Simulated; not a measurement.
# GaBPH (singlet): trial inputs and their diagnosis

2 inputs are run for GaBPH (singlet) as typed; the log has to tell whether the result can be used and what must change.

Program: an electronic-structure code, Gaussian basis. Level of theory: the settings change from run to run. These are calculated values, not measurements.

## Step 1: The system

The geometry is a PBE0/def2-TZVP stationary point (not a proven minimum). No spin-orbit coupling is included. The filled d shell of Ga counts as core when cores are frozen.

4 atoms, charge 0, spin multiplicity 1.

Atoms are counted from 1 here; the program's logs count them from 0.

Bond lengths: B1–P2 1.898 Å, P2–Ga3 2.466 Å, P2–H4 1.435 Å. Angles: B1–P2–Ga3 103.3°, B1–P2–H4 81.7°, Ga3–P2–H4 88.9°.

Geometry (Å):

```mol
BGaHP
  3D, bonds by distance, orders not assigned

  4  3  0  0  0  0  0  0  0  0999 V2000
    0.0112   -1.1691    2.2601 B   0  0
    0.0681    0.5223    1.4019 P   0  0
   -0.0124   -0.0561   -0.9943 Ga  0  0
   -1.3572    0.3666    1.4585 H   0  0
  1  2  8  0
  2  3  8  0
  2  4  8  0
M  END
```

## Step 2: Try 1

in.yaml reads:

```yaml
crystal:
  periodic: [false, false, false]
  atoms:
    - {symbol: B, position_ang: [0.011242, -1.169118, 2.260089]}
    - {symbol: P, position_ang: [0.068131, 0.522335, 1.401922]}
    - {symbol: Ga, position_ang: [-0.012390, -0.056062, -0.994316]}
    - {symbol: H, position_ang: [-1.357190, 0.366569, 1.458493]}
basis:
  gaussian: {orbitals: cc-pVDZ}
correlation: {method: sc_nevpt2, electrons: outside_noble_gas, active_space: {window: {electrons: 6, orbitals: 2}}}
scf: {lower_state_search: off}
```

Started as:

```bash
$ dft run in.yaml --threads 1 --pin off --events-out ev --progress --plain --max-ram 2393MiB
```

Log:

```text
Functional definition: HF
  name "HF"
  cite "Fock, Z. Phys. 61, 126 (1930) doi:10.1007/BF01340294"
  parent pbe
  exchange = exact_x
  correlation = 0
these checks for a lower state are left out or cut short: stability, starts, cluster_reference, orbital_swaps, neighbouring_geometries, increment
693 factors; integrals over basis functions are off by at most 1.2e-3 eV
mean field evaluation 1: about -62288.9327 eV, gradient 1.3e1 eV
mean field evaluation 2: about -62288.9624 eV, gradient 1.3e1 eV
mean field evaluation 4: about -62289.9749 eV, gradient 2.0e0 eV
mean field evaluation 8: about -62290.0356 eV, gradient 2.6e-1 eV
mean field -62290.03695759 eV, -2289.1166364880 hartree, gradient 4.5e-6 eV, S^2 0.000000; 0 other end points of the search recorded, 0 dependent functions left out
reference -62290.03695759 eV, -2289.1166364880 hartree; 26, 26 occupied and 38, 38 virtual orbitals, 693 factors
Error: 6 electrons in 2 orbitals form no window around the highest filled level of the reference
```

Wall time 0.75 s (1 thread of Arm Neoverse V1, shared host).

Diagnosis: The run stopped with an error. The active window can't be built from these electrons and orbitals. Cure: choose counts that fit the spin, the electrons and the basis.

## Step 3: Try 2

in.yaml reads:

```yaml
crystal:
  periodic: [false, false, false]
  atoms:
    - {symbol: B, position_ang: [0.011242, -1.169118, 2.260089]}
    - {symbol: P, position_ang: [0.068131, 0.522335, 1.401922]}
    - {symbol: Ga, position_ang: [-0.012390, -0.056062, -0.994316]}
    - {symbol: H, position_ang: [-1.357190, 0.366569, 1.458493]}
basis:
  gaussian: {orbitals: cc-pVDZ}
magnetization: {spin_polarized: false, initial_magnetization: 8}
hamiltonian: {xc: {name: PBE0}}
correlation: {method: bccd_t, electrons: outside_noble_gas, diis_vectors: 12}
output: {forces: true}
```

The command is unchanged.

Log:

```text
Functional definition: PBE0
  name "PBE0"
  cite "Adamo & Barone, J. Chem. Phys. 110, 6158 (1999) doi:10.1063/1.478522"
  cite "Perdew, Burke & Ernzerhof, Phys. Rev. Lett. 77, 3865 (1996) doi:10.1103/PhysRevLett.77.3865"
  parent pbe
  parameter a = 0.25
  parameter kappa = 0.804
  parameter beta = 0.06672455060314922
  exchange = (1 - a)*pbe_x(kappa = kappa, mu = beta*pi^2/3) + a*exact_x
  correlation = pbe_c(beta = beta)
693 factors; integrals over basis functions are off by at most 1.2e-3 eV
mean field evaluation 1: about -62326.4372 eV, gradient 2.0e1 eV
mean field evaluation 2: about -62326.5666 eV, gradient 2.0e1 eV
mean field evaluation 4: about -62328.7507 eV, gradient 9.1e0 eV
mean field evaluation 8: about -62329.8233 eV, gradient 1.5e0 eV
mean field evaluation 16: about -62329.8698 eV, gradient 5.6e-2 eV
mean field evaluation 32: about -62329.7166 eV, gradient 1.1e0 eV
mean field evaluation 64: about -62327.8358 eV, gradient 1.1e0 eV
mean field -62329.86987259 eV, -2290.5804691143 hartree, gradient 8.7e-6 eV, S^2 20.000000; 4 other end points of the search recorded, 0 dependent functions left out
mean field evaluation 96: about -62279.7676 eV, gradient 2.3e-1 eV
20 core orbitals not correlated: weight in the atoms' cores, before any rotation towards them, 0.997 or more for the frozen orbitals, at most 0.002 for the correlated occupied ones
reference -62279.04670791 eV, -2288.7127522616 hartree; 10, 2 occupied and 34, 42 virtual orbitals, 693 factors
second order -3.75529164 eV of doubles, -0.29070646 eV of singles
cycle   1  -4.57486010 eV  change   -5.3e-1 eV  update   5.8e-2
cycle   2  -4.74585282 eV  change   -1.7e-1 eV  update   2.1e-2
cycle   3  -4.76806966 eV  change   -2.2e-2 eV  update   8.4e-3
cycle   4  -4.76890130 eV  change   -8.3e-4 eV  update   5.1e-3
cycle   5  -4.76856254 eV  change    3.4e-4 eV  update   2.7e-3
cycle   6  -4.76816728 eV  change    4.0e-4 eV  update   1.4e-3
cycle   7  -4.76812288 eV  change    4.4e-5 eV  update   9.6e-4
cycle   8  -4.76813118 eV  change   -8.3e-6 eV  update   6.8e-4
cycle   9  -4.76807502 eV  change    5.6e-5 eV  update   4.7e-4
cycle  10  -4.76817482 eV  change   -1.0e-4 eV  update   3.1e-4
cycle  11  -4.76818503 eV  change   -1.0e-5 eV  update   1.9e-4
cycle  12  -4.76818455 eV  change    4.7e-7 eV  update   1.0e-4
cycle  13  -4.76817205 eV  change    1.3e-5 eV  update   5.1e-5
cycle  14  -4.76817609 eV  change   -4.0e-6 eV  update   2.5e-5
cycle  15  -4.76817404 eV  change    2.1e-6 eV  update   1.2e-5
cycle  16  -4.76817376 eV  change    2.7e-7 eV  update   5.7e-6
cycle  17  -4.76817484 eV  change   -1.1e-6 eV  update   2.8e-6
cycle  18  -4.76817616 eV  change   -1.3e-6 eV  update   1.4e-6
cycle  19  -4.76817624 eV  change   -7.9e-8 eV  update   7.0e-7
cycle  20  -4.76817616 eV  change    7.7e-8 eV  update   3.8e-7
cycle  21  -4.76817612 eV  change    4.1e-8 eV  update   1.8e-7
perturbative correction -0.12956646 eV, -0.0047614797 hartree
the calculation of the forces begins
mean field evaluation 128: about -62279.0467 eV, gradient 1.3e1 eV
Total energy: -62283.94445049 eV, -2288.8927409816 hartree
Atom 0 at     0.011242    -1.169118     2.260089 Å, force     1.196497    -2.711047     1.841434 eV/Å
Atom 1 at     0.068131     0.522335     1.401922 Å, force    -1.144799     1.277414     0.568514 eV/Å
Atom 2 at    -0.012390    -0.056062    -0.994316 Å, force     0.292585    -0.186099    -2.248645 eV/Å
Atom 3 at    -1.357190     0.366569     1.458493 Å, force    -0.344283     1.619731    -0.161303 eV/Å
Dipole moment:    -0.126263     0.672728     0.170905 e Å
```

Wall time 25 s (1 thread of Arm Neoverse V1, shared host); peak memory 0.29 GiB.

**Diagnosis.** The run converged, which proves nothing about the input. Far too many unpaired electrons are asked for. Its energy belongs to the state of multiplicity 9, not to the singlet that was meant. Cure: set initial_magnetization to that of the wanted state.

## Step 4: Summary

| try | level | ended | cause | time |
| --- | --- | --- | --- | --- |
| 1 | NEVPT2(6,2)/cc-pVDZ | stopped by an error | the active window can't be built from these electrons and orbitals | 0.75 s |
| 2 | BCCD(T)/cc-pVDZ | converged | far too many unpaired electrons are asked for | 25 s |

1 stopped by an error, 1 converged. The input that converges on a wrong geometry or spin is the dangerous one: no error points at it, so geometry and ⟨S²⟩ have to be checked.
